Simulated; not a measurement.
# Sn: a two-dimensional strain map, part 3 of 3

The task, for Sn: map the energy over biaxial and axial strain.

DFT PBE, scalar-relativistic, plane waves, PAW. The steps go on from the part before.

## 21. Point p = 0.040, q = 0.080

Contents of input.yaml:

```yaml
crystal:
  lattice:
    - [-3.0577460735, 3.0577460735, 1.727246148]
    - [3.0577460735, -3.0577460735, 1.727246148]
    - [3.0577460735, 3.0577460735, -1.727246148]
  atoms:
    - { symbol: Sn, position: [0.75, 0.25, 0.5] }
    - { symbol: Sn, position: [0.0, 0.0, 0.0] }
basis:
  ecutwfc: 420
kpoints:
  mp_grid: { grid: [16, 16, 16] }
hamiltonian:
  xc: pbe
scf:
  occupations: { method: gaussian, width: 0.15 }
output:
  forces: true
  stress: true
  eigenvalues: true
```

Run with:

```console
$ dft run input.yaml --threads 1 --pin off --max-ram 2560MiB --backend cpu --events-out ev --progress --plain --runs-dir out
```

Output, shortened:

```text
[...]
SCF converged after 6 iterations
Free energy (F): -12048.220844 eV
[...]
E sigma→0 (E₀):  -12048.214583 eV
Entropy (-TS):   -0.012521 eV (-6.260 meV/atom)
Fermi energy:    8.342639 eV
[...]
--- Forces (eV/Å), atoms counted from 1 ---
  atom   1  Sn     0.00000000    -0.00000000     0.00000000
  atom   2  Sn    -0.00000000     0.00000000     0.00000000
[...]
--- Stress (GPa, compression-positive) ---
       -4.004525      -0.000000       0.000000
       -0.000000      -4.004525       0.000000
        0.000000       0.000000      -5.069121
  P = ⅓ Tr σ = -4.3594 GPa (-43.594 kbar)
--- Band table (eV; the first three rows and the last of 349) ---
  k-point 0: bands = ["-13.1493", "-13.0866", "-13.0644", "-13.0487", "-12.9873", "-12.9873", "-12.9779", "-12.9779", "-12.9073", "-12.8336", "-1.6233", "4.5064", "6.8874", "6.8874", "11.6631", "13.6105", "13.6956", "13.9168"]
[...]
```

Wall time 9.6 s (1 thread of Intel Xeon 6975P-C (Granite Rapids), shared host); peak memory 0.6 GiB.

## 22. At p = 0.080, q = -0.040

input.yaml: that of step 21 with these lines changed.

```diff
@@ -2,5 +2,5 @@
   lattice:
-    - [-3.0577460735, 3.0577460735, 1.727246148]
-    - [3.0577460735, -3.0577460735, 1.727246148]
-    - [3.0577460735, 3.0577460735, -1.727246148]
+    - [-3.1753516917, 3.1753516917, 1.5353299093]
+    - [3.1753516917, -3.1753516917, 1.5353299093]
+    - [3.1753516917, 3.1753516917, -1.5353299093]
   atoms:
```

Run with:

```console
$ dft run input.yaml --threads 1 --pin off --max-ram 2560MiB --backend cpu --events-out ev --progress --plain --runs-dir out
```

Output, shortened:

```text
[...]
SCF converged after 6 iterations
Free energy (F): -12048.216387 eV
[...]
E sigma→0 (E₀):  -12048.209098 eV
Entropy (-TS):   -0.014578 eV (-7.289 meV/atom)
Fermi energy:    8.881202 eV
[...]
--- Forces (eV/Å), atoms counted from 1 ---
  atom   1  Sn    -0.00000000     0.00000000     0.00000000
  atom   2  Sn     0.00000000    -0.00000000     0.00000000
[...]
--- Stress (GPa, compression-positive) ---
       -4.340578       0.000000       0.000000
        0.000000      -4.340578      -0.000000
        0.000000       0.000000       0.996013
  P = ⅓ Tr σ = -2.5617 GPa (-25.617 kbar)
--- Band table (eV; the first three rows and the last of 349) ---
  k-point 0: bands = ["-12.6766", "-12.6435", "-12.6110", "-12.5371", "-12.4149", "-12.4149", "-12.4122", "-12.4122", "-12.4089", "-12.3424", "-1.3924", "3.8136", "6.8547", "6.8547", "11.7100", "13.4746", "13.4746", "16.4681"]
[...]
```

It took 8.9 s on 1 thread of Intel Xeon 6975P-C (Granite Rapids), shared host; peak memory 0.59 GiB.

## 23. Point p = 0.080, q = 0.040

input.yaml: that of step 22 with these lines changed.

```diff
@@ -2,5 +2,5 @@
   lattice:
-    - [-3.1753516917, 3.1753516917, 1.5353299093]
-    - [3.1753516917, -3.1753516917, 1.5353299093]
-    - [3.1753516917, 3.1753516917, -1.5353299093]
+    - [-3.1753516917, 3.1753516917, 1.6632740685]
+    - [3.1753516917, -3.1753516917, 1.6632740685]
+    - [3.1753516917, 3.1753516917, -1.6632740685]
   atoms:
```

Run with:

```console
$ dft run input.yaml --threads 1 --pin off --max-ram 2560MiB --backend cpu --events-out ev --progress --plain --runs-dir out
```

Output, shortened:

```text
[...]
SCF converged after 6 iterations
Free energy (F): -12048.145826 eV
[...]
E sigma→0 (E₀):  -12048.139247 eV
Entropy (-TS):   -0.013159 eV (-6.580 meV/atom)
Fermi energy:    7.846328 eV
[...]
--- Forces (eV/Å), atoms counted from 1 ---
  atom   1  Sn     0.00000000    -0.00000000     0.00000000
  atom   2  Sn    -0.00000000     0.00000000     0.00000000
[...]
--- Stress (GPa, compression-positive) ---
       -5.637555       0.000000      -0.000000
        0.000000      -5.637555      -0.000000
       -0.000000       0.000000      -4.563648
  P = ⅓ Tr σ = -5.2796 GPa (-52.796 kbar)
--- Band table (eV; the first three rows and the last of 349) ---
  k-point 0: bands = ["-13.5853", "-13.5702", "-13.5380", "-13.5178", "-13.4389", "-13.4389", "-13.4344", "-13.4344", "-13.4013", "-13.3409", "-1.8720", "3.3371", "6.2875", "6.2875", "11.0261", "12.7873", "12.7873", "13.8836"]
[...]
```

Wall time 9.8 s (1 thread of Intel Xeon 6975P-C (Granite Rapids), shared host); peak memory 0.62 GiB.

## 24. p = -0.040, q = -0.040

input.yaml: that of step 23 with these lines changed.

```diff
@@ -2,5 +2,5 @@
   lattice:
-    - [-3.1753516917, 3.1753516917, 1.6632740685]
-    - [3.1753516917, -3.1753516917, 1.6632740685]
-    - [3.1753516917, 3.1753516917, -1.6632740685]
+    - [-2.8225348371, 2.8225348371, 1.5353299093]
+    - [2.8225348371, -2.8225348371, 1.5353299093]
+    - [2.8225348371, 2.8225348371, -1.5353299093]
   atoms:
```

Run with:

```console
$ dft run input.yaml --threads 1 --pin off --max-ram 2560MiB --backend cpu --events-out ev --progress --plain --runs-dir out
```

Output, shortened:

```text
Warning: RAYON_NUM_THREADS=1 ignored (pool sized by the plan → 1); use --threads N
[...]
Pseudopotentials: kind: paw
Pseudopotential: Sn, paw, valence charge 14, recommended cutoff 420 eV (normal), Sn.paw
Functional definition: PBE
[...]
Crystal: 2 atoms, lattice volume = 48.926 Å³
Basis set: ecut = 420 eV, 957 PW (Γ), exchange–correlation on 60×60×60 points (8 copies of the dense FFT grid, shifted against one another)
[...]
  atom   2  Sn    -0.00000000     0.00000000     0.00000000
[...]
--- Stress (GPa, compression-positive) ---
       10.625439       0.000000       0.000000
        0.000000      10.625439       0.000000
        0.000000      -0.000000       9.431931
  P = ⅓ Tr σ = 10.2276 GPa (102.276 kbar)
--- Band table (eV; the first three rows and the last of 349) ---
  k-point 0: bands = ["-9.4554", "-9.3365", "-9.2955", "-9.2697", "-9.0598", "-9.0598", "-9.0460", "-9.0460", "-8.9330", "-8.7916", "0.4374", "9.0668", "10.1122", "10.1122", "15.1911", "19.1402", "19.1402", "20.0095"]
[...]
```

Wall time 7.5 s (1 thread of Intel Xeon 6975P-C (Granite Rapids), shared host); peak memory 0.54 GiB.

## 25. p = -0.040, q = 0.040

input.yaml: that of step 24 with these lines changed.

```diff
@@ -2,5 +2,5 @@
   lattice:
-    - [-2.8225348371, 2.8225348371, 1.5353299093]
-    - [2.8225348371, -2.8225348371, 1.5353299093]
-    - [2.8225348371, 2.8225348371, -1.5353299093]
+    - [-2.8225348371, 2.8225348371, 1.6632740685]
+    - [2.8225348371, -2.8225348371, 1.6632740685]
+    - [2.8225348371, 2.8225348371, -1.6632740685]
   atoms:
```

Run with:

```console
$ dft run input.yaml --threads 1 --pin off --max-ram 2560MiB --backend cpu --events-out ev --progress --plain --runs-dir out
```

Output, shortened:

```text
[...]
SCF converged after 7 iterations
Free energy (F): -12048.250390 eV
[...]
E sigma→0 (E₀):  -12048.245656 eV
Entropy (-TS):   -0.009467 eV (-4.734 meV/atom)
Fermi energy:    11.119676 eV
[...]
--- Forces (eV/Å), atoms counted from 1 ---
  atom   1  Sn     0.00000000     0.00000000     0.00000000
  atom   2  Sn     0.00000000     0.00000000     0.00000000
[...]
--- Stress (GPa, compression-positive) ---
        6.269874       0.000000      -0.000000
        0.000000       6.269874      -0.000000
        0.000000      -0.000000       1.053099
  P = ⅓ Tr σ = 4.5309 GPa (45.309 kbar)
--- Band table (eV; the first three rows and the last of 349) ---
  k-point 0: bands = ["-10.6395", "-10.4920", "-10.4576", "-10.3979", "-10.3192", "-10.3192", "-10.2976", "-10.2976", "-10.1639", "-10.0380", "-0.2212", "8.3490", "9.3570", "9.3570", "14.3332", "16.9813", "17.0660", "17.9761"]
[...]
```

Wall time 8.8 s (1 thread of Intel Xeon 6975P-C (Granite Rapids), shared host); peak memory 0.55 GiB.

## 26. p = 0.040, q = -0.040

input.yaml: that of step 25 with these lines changed.

```diff
@@ -2,5 +2,5 @@
   lattice:
-    - [-2.8225348371, 2.8225348371, 1.6632740685]
-    - [2.8225348371, -2.8225348371, 1.6632740685]
-    - [2.8225348371, 2.8225348371, -1.6632740685]
+    - [-3.0577460735, 3.0577460735, 1.5353299093]
+    - [3.0577460735, -3.0577460735, 1.5353299093]
+    - [3.0577460735, 3.0577460735, -1.5353299093]
   atoms:
```

Run with:

```console
$ dft run input.yaml --threads 1 --pin off --max-ram 2560MiB --backend cpu --events-out ev --progress --plain --runs-dir out
```

Output, shortened:

```text
Warning: RAYON_NUM_THREADS=1 ignored (pool sized by the plan → 1); use --threads N
[...]
Pseudopotentials: kind: paw
Pseudopotential: Sn, paw, valence charge 14, recommended cutoff 420 eV (normal), Sn.paw
Functional definition: PBE
[...]
Crystal: 2 atoms, lattice volume = 57.420 Å³
Basis set: ecut = 420 eV, 1141 PW (Γ), exchange–correlation on 64×64×64 points (8 copies of the dense FFT grid, shifted against one another)
[...]
  atom   2  Sn    -0.00000000     0.00000000     0.00000000
[...]
--- Stress (GPa, compression-positive) ---
       -1.800416       0.000000       0.000000
        0.000000      -1.800416       0.000000
        0.000000      -0.000000       3.281972
  P = ⅓ Tr σ = -0.1063 GPa (-1.063 kbar)
--- Band table (eV; the first three rows and the last of 349) ---
  k-point 0: bands = ["-11.6723", "-11.6474", "-11.6299", "-11.5506", "-11.4048", "-11.4048", "-11.4002", "-11.4002", "-11.3693", "-11.2835", "-0.8352", "5.3364", "7.8016", "7.8016", "12.7207", "15.1559", "15.1559", "17.5877"]
[...]
```

It took 8.8 s on 1 thread of Intel Xeon 6975P-C (Granite Rapids), shared host; peak memory 0.57 GiB.

## 27. p = 0.040, q = 0.040

input.yaml: that of step 26 with these lines changed.

```diff
@@ -2,5 +2,5 @@
   lattice:
-    - [-3.0577460735, 3.0577460735, 1.5353299093]
-    - [3.0577460735, -3.0577460735, 1.5353299093]
-    - [3.0577460735, 3.0577460735, -1.5353299093]
+    - [-3.0577460735, 3.0577460735, 1.6632740685]
+    - [3.0577460735, -3.0577460735, 1.6632740685]
+    - [3.0577460735, 3.0577460735, -1.6632740685]
   atoms:
```

Run with:

```console
$ dft run input.yaml --threads 1 --pin off --max-ram 2560MiB --backend cpu --events-out ev --progress --plain --runs-dir out
```

Output, shortened:

```text
[...]
SCF converged after 6 iterations
Free energy (F): -12048.286930 eV
[...]
E sigma→0 (E₀):  -12048.281277 eV
Entropy (-TS):   -0.011306 eV (-5.653 meV/atom)
Fermi energy:    8.817203 eV
[...]
--- Forces (eV/Å), atoms counted from 1 ---
  atom   1  Sn     0.00000000    -0.00000000     0.00000000
  atom   2  Sn    -0.00000000    -0.00000000     0.00000000
[...]
--- Stress (GPa, compression-positive) ---
       -3.396044       0.000000       0.000000
        0.000000      -3.396044       0.000000
        0.000000       0.000000      -3.582326
  P = ⅓ Tr σ = -3.4581 GPa (-34.581 kbar)
--- Band table (eV; the first three rows and the last of 349) ---
  k-point 0: bands = ["-12.6831", "-12.6337", "-12.5945", "-12.5932", "-12.4976", "-12.4976", "-12.4900", "-12.4900", "-12.4299", "-12.3523", "-1.3693", "4.7891", "7.1799", "7.1799", "11.9869", "14.3600", "14.3600", "14.8009"]
[...]
```

Wall time 9.4 s (1 thread of Intel Xeon 6975P-C (Granite Rapids), shared host); peak memory 0.59 GiB.

## 28. The scan collected

Energy above the undisturbed cell in meV/atom; points alike by symmetry are filled in, and a dash was not computed:

```csv
p \ q,-0.080,-0.040,0.000,0.040,0.080
-0.080,420.7,304.5,232.4,191.1,170.2
-0.040,191.5,105.7,63.0,46.7,47.2
0.000,87.8,22.6,0.0,4.0,22.6
0.040,64.4,18.8,10.9,28.4,61.5
0.080,93.0,63.7,70.5,99.0,141.7
```

Pressure in GPa:

```csv
p \ q,-0.080,-0.040,0.000,0.040,0.080
-0.080,25.9,20.0,15.6,12.4,9.8
-0.040,14.7,10.2,6.9,4.5,2.7
0.000,7.4,3.9,1.4,-0.4,-1.7
0.040,2.9,-0.1,-2.1,-3.5,-4.4
0.080,-0.1,-2.6,-4.2,-5.3,-5.9
```

## 29. Outcome

This closing draws on all 3 parts.

| quantity | value |
| --- | --- |
| highest point | 420.7 meV/atom at (p, q) = (-0.080, -0.080) |
| lowest point away from the origin | 4.0 meV/atom at (0.000, 0.040) |

No computed point lies below the origin. At |p| = |q| = 0.080, points where p and q have the same sign cost 281.2 meV/atom on average, those of opposite sign 131.6: stretching in the plane is cheaper with a contraction along z.
